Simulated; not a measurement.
# WSe2: N on a Se site, part 2 of 4

What does N on a Se site do to the electrons of WSe2 (P-3m1 host)? The defect is relaxed in a supercell and its densities are compared with the perfect crystal's.

DFT PBE, scalar-relativistic, plane waves, PAW. Earlier steps stand in the parts before.

## (3) Relaxing the defect cell

Atoms within 3.2 Å of the site are nudged at random by about 0.03 Å, and the nearest get small starting moments, so that symmetry and spin can break.

input.yaml

```yaml
crystal:
  lattice:
    - [9.95356, 0.0, 0.0]
    - [-4.97678, 8.620036, 0.0]
    - [0.0, 0.0, 24.068519]
  atoms:
    - { symbol: W, position: [0.2223934609, 0.1084898667, 0.1418443612], spin: 0.5 }
    - { symbol: W, position: [0.2182930205, 0.4415742973, 0.1400142439], spin: 0.5 }
    - { symbol: W, position: [0.222222, 0.777778, 0.141538] }
    - { symbol: W, position: [0.555556, 0.111111, 0.141538] }
    - { symbol: W, position: [0.555556, 0.444444, 0.141538] }
    - { symbol: W, position: [0.555556, 0.777778, 0.141538] }
    - { symbol: W, position: [0.8884032254, 0.1062295332, 0.1417959921], spin: 0.5 }
    - { symbol: W, position: [0.888889, 0.444444, 0.141538] }
    - { symbol: W, position: [0.888889, 0.777778, 0.141538] }
    - { symbol: W, position: [0.111111, 0.222222, 0.858462] }
    - { symbol: W, position: [0.111111, 0.555556, 0.858462] }
    - { symbol: W, position: [0.111111, 0.888889, 0.858462] }
    - { symbol: W, position: [0.444444, 0.222222, 0.858462] }
    - { symbol: W, position: [0.444444, 0.555556, 0.858462] }
    - { symbol: W, position: [0.444444, 0.888889, 0.858462] }
    - { symbol: W, position: [0.777778, 0.222222, 0.858462] }
    - { symbol: W, position: [0.777778, 0.555556, 0.858462] }
    - { symbol: W, position: [0.777778, 0.888889, 0.858462] }
    - { symbol: "N", position: [0.1085026276, 0.2209287294, 0.2110608776], spin: 0.5 }
    - { symbol: Se, position: [0.111111, 0.555556, 0.210594] }
    - { symbol: Se, position: [0.111111, 0.888889, 0.210594] }
    - { symbol: Se, position: [0.444444, 0.222222, 0.210594] }
    - { symbol: Se, position: [0.444444, 0.555556, 0.210594] }
    - { symbol: Se, position: [0.444444, 0.888889, 0.210594] }
    - { symbol: Se, position: [0.777778, 0.222222, 0.210594] }
    - { symbol: Se, position: [0.777778, 0.555556, 0.210594] }
    - { symbol: Se, position: [0.777778, 0.888889, 0.210594] }
    - { symbol: Se, position: [0.222222, 0.111111, 0.927562] }
    - { symbol: Se, position: [0.222222, 0.444444, 0.927562] }
    - { symbol: Se, position: [0.222222, 0.777778, 0.927562] }
    - { symbol: Se, position: [0.555556, 0.111111, 0.927562] }
    - { symbol: Se, position: [0.555556, 0.444444, 0.927562] }
    - { symbol: Se, position: [0.555556, 0.777778, 0.927562] }
    - { symbol: Se, position: [0.888889, 0.111111, 0.927562] }
    - { symbol: Se, position: [0.888889, 0.444444, 0.927562] }
    - { symbol: Se, position: [0.888889, 0.777778, 0.927562] }
    - { symbol: Se, position: [0.111111, 0.222222, 0.072438] }
    - { symbol: Se, position: [0.111111, 0.555556, 0.072438] }
    - { symbol: Se, position: [0.111111, 0.888889, 0.072438] }
    - { symbol: Se, position: [0.444444, 0.222222, 0.072438] }
    - { symbol: Se, position: [0.444444, 0.555556, 0.072438] }
    - { symbol: Se, position: [0.444444, 0.888889, 0.072438] }
    - { symbol: Se, position: [0.777778, 0.222222, 0.072438] }
    - { symbol: Se, position: [0.777778, 0.555556, 0.072438] }
    - { symbol: Se, position: [0.777778, 0.888889, 0.072438] }
    - { symbol: Se, position: [0.222222, 0.111111, 0.789406] }
    - { symbol: Se, position: [0.222222, 0.444444, 0.789406] }
    - { symbol: Se, position: [0.222222, 0.777778, 0.789406] }
    - { symbol: Se, position: [0.555556, 0.111111, 0.789406] }
    - { symbol: Se, position: [0.555556, 0.444444, 0.789406] }
    - { symbol: Se, position: [0.555556, 0.777778, 0.789406] }
    - { symbol: Se, position: [0.888889, 0.111111, 0.789406] }
    - { symbol: Se, position: [0.888889, 0.444444, 0.789406] }
    - { symbol: Se, position: [0.888889, 0.777778, 0.789406] }
magnetization:
  spin_polarized: true
basis:
  ecutwfc: 420
  fft_grid_basis: typed
kpoints:
  mp_grid: { grid: [3, 3, 1] }
hamiltonian:
  xc: pbe
  pseudopotentials: { kind: paw }
scf:
  occupations: { method: gaussian, width: 0.05 }
output:
  forces: true
  stress: false
  eigenvalues: false
  bader: false
  write_density: false
  volumetric_format: npy
  populations: true
relax:
  adjacent_minimum: "off"
  max_steps: 30
  f_tol: 0.05
```

Started as:

```console
$ dft run input.yaml --threads 8 --pin off --max-ram 16384MiB --backend cpu --events-out ev --progress --plain --runs-dir out
```

The log of the run:

```text
settings of this run that can trade accuracy for cost: output.eigenvalues: false. Do not mix this run's numbers with those of runs without the same settings; the input reference describes each key
Warning: RAYON_NUM_THREADS=8 ignored (pool sized by the plan → 8); use --threads N
Engine: dft, aarch64-unknown-linux-gnu
Pseudopotentials: kind: paw
Pseudopotential: W, paw, valence charge 14, recommended cutoff 420 eV (normal), W.paw
Pseudopotential: N, paw, valence charge 5, recommended cutoff 420 eV (normal), N.paw
Pseudopotential: Se, paw, valence charge 16, recommended cutoff 420 eV (normal), Se.paw
Functional definition: PBE
  parameter kappa = 0.804
  parameter beta = 0.06672455060314922
  exchange = pbe_x(kappa = kappa, mu = beta*pi^2/3)
  correlation = pbe_c(beta = beta)
Crystal: 54 atoms, lattice volume = 2065.080 Å³
Basis set: ecut = 420 eV, 40437 PW (Γ), exchange–correlation on 144×144×324 points (8 copies of the dense FFT grid, shifted against one another)
Bands: 492, of which v1, the nominal top of the filled ones, is band 409 counted from 1 (408 counted from 0)
Symmetry: 1 space group operations
Space group: P1 (ITA 1), of the structure as read, at distance tolerance 1.3e-4 Å
Magnetic group: BNS 1.1 (UNI 1), of the structure as read, at distance tolerance 1.3e-4 Å
k-points: 5 of 9 (time reversal used)
Non-local potential: W, projectors of the file, l = 0: 3, l = 1: 2, l = 2: 2, l = 3: 1
Non-local potential: N, projectors of the file, l = 0: 2, l = 1: 2, l = 2: 1
Non-local potential: Se, projectors of the file, l = 0: 2, l = 1: 2, l = 2: 3, l = 3: 1
PAW form: soft (Blöchl's): semilocal exchange-correlation on the pseudo side does not see the compensation charge
PAW one-centre angular grid: W, 590 points (default); XC on 64 Gauss nodes
PAW one-centre angular grid: N, 110 points (default); XC on 64 Gauss nodes
PAW one-centre angular grid: Se, 590 points (default); XC on 64 Gauss nodes
Starting moments: Σ|m| = 2 μB on 4 of 54 sites
Initial wavefunctions: pseudopotential atomic-orbital guess
Functional: x = pbe(κ = 0.804, μ = 0.2195149727645171), c = pbe(β = 0.06672455060314922)
iter 1 solved again at ethr=2.28e-3 eV; its pass at ethr=3.10e-3 eV (dr2=1.86e1 eV) is discarded
SCF iter   1: F=—  HF=-378757.784193 eV  |F-HF|=—  |Δ(HF+E_count)|=         —  Δρ=1.32e-2 (↑1.30e-2 ↓1.32e-2)  dr2=1.87e1  dr2_m=1.15e-1  M=0.515 μB ∫|m|=1.178 μB  β_m=0.30  ethr=2.28e-3  ⟨swp⟩=1.2  Hψ=24943  notcnv=0
Mixer restart at iter 1: flushing history
preconditioner: auto → LDOS  [metal: Δε(μ)=0.005 eV  Ē_g=8.747 eV  σ=0.050 eV  W_gap=0.05  n_scr=460 (ndim 8)  ℏωp=14.7 eV  f_vac=0.450  D(μ)=12.05/eV (n_scr^D=36)]
spin=Collinear: LDOS preconditioning applied to the charge; magnetization (m = ρ↑ − ρ↓) channel mixes plain (no charge-response kernel on spin).
SCF iter   2: F=—  HF=-378754.476921 eV  |F-HF|=—  |Δ(HF+E_count)|=    3.31e0  Δρ=8.52e-3 (↑8.46e-3 ↓8.52e-3)  dr2=5.34e0  dr2_m=7.35e-2  M=0.267 μB ∫|m|=1.034 μB  β_m=0.45  ethr=2.28e-3  ⟨swp⟩=2.3  Hψ=11535  notcnv=0  defer=44
preconditioner: auto → Resta (q_TF=auto, 2.338 Å⁻¹)  ε∞=3.9  [insulator: Δε(μ)=0.068 eV  Ē_g=8.644 eV  σ=0.050 eV  W_gap=0.56  n_scr=460 (ndim 8)  ℏωp=14.7 eV  f_vac=0.453  D(μ)=11.80/eV (n_scr^D=36)  ε∞_Penn≈3.9  vacuum switching on, ρ_ref=5.4e-3 e/Å³]
spin=Collinear: Resta preconditioning applied to the charge; magnetization (m = ρ↑ − ρ↓) channel mixes plain (no charge-response kernel on spin).
SCF iter   3: F=—  HF=-378754.024939 eV  |F-HF|=—  |Δ(HF+E_count)|=   4.52e-1  Δρ=3.41e-3 (↑3.41e-3 ↓3.25e-3)  dr2=6.76e-1  dr2_m=1.63e-2  M=0.336 μB ∫|m|=0.747 μB  β_m=0.58  ethr=6.53e-4  ⟨swp⟩=3.0  Hψ=6887  notcnv=0  defer=735
SCF iter   4: F=—  HF=-378754.030757 eV  |F-HF|=—  |Δ(HF+E_count)|=   5.82e-3  Δρ=1.77e-3 (↑1.71e-3 ↓1.77e-3)  dr2=4.79e-1  dr2_m=9.28e-3  M=0.189 μB ∫|m|=0.572 μB  β_m=0.63  ethr=8.28e-5  ⟨swp⟩=2.0  Hψ=6838  notcnv=0  defer=774
SCF iter   5: F=—  HF=-378754.053787 eV  |F-HF|=—  |Δ(HF+E_count)|=   2.30e-2  Δρ=6.72e-4 (↑6.72e-4 ↓6.14e-4)  dr2=1.52e-1  dr2_m=1.79e-3  M=0.231 μB ∫|m|=0.415 μB  β_m=0.55  ethr=5.87e-5  ⟨swp⟩=2.0  Hψ=6068  notcnv=0  defer=774
SCF iter   6: F=—  HF=-378754.048651 eV  |F-HF|=—  |Δ(HF+E_count)|=         —  Δρ=5.24e-4 (↑5.24e-4 ↓4.10e-4)  dr2=1.07e-2  dr2_m=3.14e-3  M=0.115 μB ∫|m|=0.218 μB  β_m=0.55  ethr=1.85e-5  ⟨swp⟩=1.7  Hψ=6009  notcnv=0  defer=774
SCF iter   7: F=—  HF=-378754.050300 eV  |F-HF|=—  |Δ(HF+E_count)|=   1.65e-3  Δρ=2.73e-4 (↑2.73e-4 ↓2.62e-4)  dr2=1.94e-3  dr2_m=1.10e-3  M=0.087 μB ∫|m|=0.152 μB  β_m=0.78  ethr=1.31e-6  ⟨swp⟩=2.3  Hψ=6525  notcnv=0  defer=774
SCF iter   8: F=—  HF=-378754.051381 eV  |F-HF|=—  |Δ(HF+E_count)|=   1.08e-3  Δρ=1.61e-4 (↑1.61e-4 ↓1.27e-4)  dr2=4.63e-3  dr2_m=1.34e-4  M=0.051 μB ∫|m|=0.076 μB  β_m=0.78  ethr=2.37e-7  ⟨swp⟩=2.5  Hψ=8889  notcnv=0  defer=775
SCF iter   9: F=—  HF=-378754.051104 eV  |F-HF|=—  |Δ(HF+E_count)|=   2.77e-4  Δρ=5.54e-5 (↑5.31e-5 ↓5.54e-5)  dr2=5.32e-4  dr2_m=3.01e-5  M=0.035 μB ∫|m|=0.049 μB  β_m=0.70  ethr=2.37e-7  ⟨swp⟩=2.0  Hψ=7824  notcnv=0  defer=774
SCF iter  10: F=—  HF=-378754.051080 eV  |F-HF|=—  |Δ(HF+E_count)|=   2.41e-5  Δρ=3.68e-5 (↑3.01e-5 ↓3.68e-5)  dr2=1.31e-4  dr2_m=1.34e-5  M=0.027 μB ∫|m|=0.037 μB  β_m=0.70  ethr=6.51e-8  ⟨swp⟩=2.0  Hψ=6165  notcnv=0  defer=774
SCF iter  11: F=—  HF=-378754.051093 eV  |F-HF|=—  |Δ(HF+E_count)|=   1.34e-5  Δρ=2.12e-5 (↑1.87e-5 ↓2.12e-5)  dr2=2.98e-5  dr2_m=5.55e-6  M=0.019 μB ∫|m|=0.025 μB  β_m=0.67  ethr=1.61e-8  ⟨swp⟩=2.0  Hψ=6330  notcnv=0  defer=774
SCF iter  12: F=—  HF=-378754.051098 eV  |F-HF|=—  |Δ(HF+E_count)|=   4.96e-6  Δρ=1.20e-5 (↑1.13e-5 ↓1.20e-5)  dr2=3.53e-6  dr2_m=2.34e-6  M=0.012 μB ∫|m|=0.017 μB  β_m=0.77  ethr=3.64e-9  ⟨swp⟩=2.1  Hψ=6721  notcnv=0  defer=774
SCF iter  13: F=-378754.051098 eV  HF=-378754.051102 eV  |F-HF|=4.38e-6  |Δ(HF+E_count)|=   4.12e-6  Δρ=7.56e-6 (↑7.56e-6 ↓5.85e-6)  dr2=5.22e-6  dr2_m=4.83e-7  M=0.007 μB ∫|m|=0.009 μB  ethr=4.32e-10  ⟨swp⟩=1.0  Hψ=15120  notcnv=0
WARN: the starting moments were not kept: the SCF closed with an absolute magnetisation of 9.2e-3 μB, where they sum to 2 μB in size (4 sites). That is at most 0.1 of that sum. Measured as dr2_m measures the in/out step, that magnetisation stands 2.1e-6 eV from none, at or under the dr2_threshold of 6.3e-5 eV: it is no larger than a step whose dr2_m would equal this threshold. The system may hold no moment; this SCF shows only that its start led to no more than that. To try another start: raise the starting moments (crystal.atoms[].spin, magnetization.per_species, magnetization.initial_magnetization, or on a non-collinear deck that types none of these the spinor_matrix: blocks that start its atoms; where the total moment is fixed, keep their sum and leave initial_magnetization as it is; typed ones take the place of any that the run laid by itself, positive ones on a crystal's lanthanoids without a Hubbard term where scf.initial_density.shell_occupations: [] is typed) or, if the notice of its spin-set hold's release reads "site moments contracting" or "site moments show no strong build", lengthen the hold (scf.mixing.spin_hold: { on: { confirm: 4 } }). Each may lead to a state that holds a moment. A second SCF, from the converged charge density, with the starting moments and any scf.initial_density.shell_occupations laid on it anew, would have followed, and was not run: the deck does not ask for one (magnetization.retry_lost_moments is false, the default). To let it run, set magnetization.retry_lost_moments: true and run the deck again, where that key's refused combinations let it; where memory then withholds it, that run's warning says so.
SCF 1 converged in 13 iterations: F = -378754.051098 eV  dr2 = 5.22e-6
relax step   1: F+E_penalty+E_count = -378754.05109785 eV  Δ(F+E_penalty+E_count) = +0.000e0 eV  max|allowed force component| = 5.071e0 eV/Å  Δτ_max = 0.0000 Å  (13 SCF iters, dr2 threshold 6.25e-5 eV, accepted)
[... 24 lines left out ...]
relax step   2: F+E_penalty+E_count = -378755.66353521 eV  Δ(F+E_penalty+E_count) = -1.612e0 eV  max|allowed force component| = 4.626e0 eV/Å  Δτ_max = 0.1950 Å  (13 SCF iters, dr2 threshold 1.00e-4 eV, accepted)
[... 12 lines left out ...]
relax step   3: F+E_penalty+E_count = -378756.80424031 eV  Δ(F+E_penalty+E_count) = -1.141e0 eV  max|allowed force component| = 3.382e0 eV/Å  Δτ_max = 0.1962 Å  (9 SCF iters, dr2 threshold 1.00e-4 eV, accepted)
[... 14 lines left out ...]
relax step   4: F+E_penalty+E_count = -378757.35884052 eV  Δ(F+E_penalty+E_count) = -5.546e-1 eV  max|allowed force component| = 7.187e-1 eV/Å  Δτ_max = 0.1999 Å  (9 SCF iters, dr2 threshold 1.00e-4 eV, accepted)
[... 17 lines left out ...]
relax step   5: F+E_penalty+E_count = -378757.51279217 eV  Δ(F+E_penalty+E_count) = -1.540e-1 eV  max|allowed force component| = 3.629e-1 eV/Å  Δτ_max = 0.1911 Å  (12 SCF iters, dr2 threshold 3.23e-5 eV, accepted)
[... 14 lines left out ...]
relax step   6: F+E_penalty+E_count = -378757.60204422 eV  Δ(F+E_penalty+E_count) = -8.925e-2 eV  max|allowed force component| = 7.688e-2 eV/Å  Δτ_max = 0.0882 Å  (10 SCF iters, dr2 threshold 8.23e-6 eV, accepted)
[... 18 lines left out ...]
relax step   7: F+E_penalty+E_count = -378757.61346707 eV  Δ(F+E_penalty+E_count) = -1.142e-2 eV  max|allowed force component| = 5.174e-2 eV/Å  Δτ_max = 0.0661 Å  (13 SCF iters, accepted)
SCF iter   1: F=—  HF=-378757.673057 eV  |F-HF|=—  |Δ(HF+E_count)|=         —  Δρ=2.71e-3 (↑2.64e-3 ↓2.71e-3)  dr2=4.79e-1  dr2_m=9.16e-3  M=-0.748 μB ∫|m|=0.862 μB  β_m=0.30  ethr=5.82e-4  ⟨swp⟩=5.3  Hψ=11825  notcnv=0  defer=658
preconditioner: auto → LDOS  [metal: Δε(μ)=0.042 eV  Ē_g=8.531 eV  σ=0.050 eV  W_gap=0.39  n_scr=460 (ndim 8)  ℏωp=14.7 eV  f_vac=0.469  D(μ)=5.61/eV (n_scr^D=4)]
spin=Collinear: LDOS preconditioning applied to the charge; magnetization (m = ρ↑ − ρ↓) channel mixes plain (no charge-response kernel on spin).
SCF iter   2: F=—  HF=-378757.627170 eV  |F-HF|=—  |Δ(HF+E_count)|=   4.59e-2  Δρ=1.73e-3 (↑1.68e-3 ↓1.73e-3)  dr2=1.78e-1  dr2_m=4.86e-3  M=-0.763 μB ∫|m|=0.873 μB  β_m=0.36  ethr=5.86e-5  ⟨swp⟩=2.0  Hψ=6874  notcnv=0  defer=732
SCF iter   3: F=—  HF=-378757.624952 eV  |F-HF|=—  |Δ(HF+E_count)|=   2.22e-3  Δρ=1.24e-3 (↑1.20e-3 ↓1.24e-3)  dr2=1.33e-1  dr2_m=2.38e-3  M=-0.770 μB ∫|m|=0.879 μB  β_m=0.40  ethr=2.17e-5  ⟨swp⟩=2.0  Hψ=5972  notcnv=0  defer=734
SCF iter   4: F=—  HF=-378757.621044 eV  |F-HF|=—  |Δ(HF+E_count)|=   3.91e-3  Δρ=3.27e-4 (↑3.10e-4 ↓3.27e-4)  dr2=6.51e-3  dr2_m=3.30e-4  M=-0.787 μB ∫|m|=0.894 μB  β_m=0.41  ethr=1.63e-5  ⟨swp⟩=2.0  Hψ=6007  notcnv=0  defer=735
SCF iter   5: F=—  HF=-378757.621418 eV  |F-HF|=—  |Δ(HF+E_count)|=   3.74e-4  Δρ=1.55e-4 (↑1.44e-4 ↓1.55e-4)  dr2=1.40e-3  dr2_m=1.21e-4  M=-0.795 μB ∫|m|=0.900 μB  β_m=0.46  ethr=7.97e-7  ⟨swp⟩=2.1  Hψ=6537  notcnv=0  defer=735
SCF iter   6: F=—  HF=-378757.621599 eV  |F-HF|=—  |Δ(HF+E_count)|=   1.81e-4  Δρ=7.82e-5 (↑7.00e-5 ↓7.82e-5)  dr2=6.19e-4  dr2_m=4.45e-5  M=-0.800 μB ∫|m|=0.906 μB  β_m=0.40  ethr=1.71e-7  ⟨swp⟩=2.2  Hψ=6542  notcnv=0  defer=735
SCF iter   7: F=—  HF=-378757.621573 eV  |F-HF|=—  |Δ(HF+E_count)|=   2.62e-5  Δρ=4.19e-5 (↑3.52e-5 ↓4.19e-5)  dr2=2.67e-5  dr2_m=2.30e-5  M=-0.803 μB ∫|m|=0.909 μB  β_m=0.52  ethr=7.58e-8  ⟨swp⟩=2.0  Hψ=6171  notcnv=0  defer=735
SCF iter   8: F=—  HF=-378757.621605 eV  |F-HF|=—  |Δ(HF+E_count)|=   3.26e-5  Δρ=2.35e-5 (↑2.07e-5 ↓2.35e-5)  dr2=1.90e-5  dr2_m=8.11e-6  M=-0.807 μB ∫|m|=0.914 μB  β_m=0.60  ethr=3.27e-9  ⟨swp⟩=3.0  Hψ=9958  notcnv=0  defer=735
SCF iter   9: F=—  HF=-378757.621611 eV  |F-HF|=—  |Δ(HF+E_count)|=   6.15e-6  Δρ=1.20e-5 (↑1.20e-5 ↓1.14e-5)  dr2=1.02e-5  dr2_m=1.97e-6  M=-0.810 μB ∫|m|=0.918 μB  β_m=0.61  ethr=2.33e-9  ⟨swp⟩=2.1  Hψ=6540  notcnv=0  defer=735
SCF iter  10: F=—  HF=-378757.621612 eV  |F-HF|=—  |Δ(HF+E_count)|=   9.20e-7  Δρ=8.09e-6 (↑8.09e-6 ↓7.71e-6)  dr2=1.19e-5  dr2_m=4.60e-7  M=-0.811 μB ∫|m|=0.921 μB  β_m=0.50  ethr=1.25e-9  ⟨swp⟩=2.0  Hψ=6539  notcnv=0  defer=735
```

Wall time 57 min (8 threads of Arm Neoverse V1, shared host).

| step | energy from step 1 (eV) | largest force component (eV/Å) |
| --- | --- | --- |
| 1 | 0.000 | 5.071 |
| 2 | -1.612 | 4.626 |
| 3 | -2.753 | 3.382 |
| 4 | -3.308 | 0.719 |
| 5 | -3.462 | 0.363 |
| 6 | -3.551 | 0.077 |
| 7 | -3.562 | 0.052 |

The walk ended before the forces met the tolerance; the lowest geometry on it is used below, as a partly relaxed defect.

(Continued in part 3 of 4.)
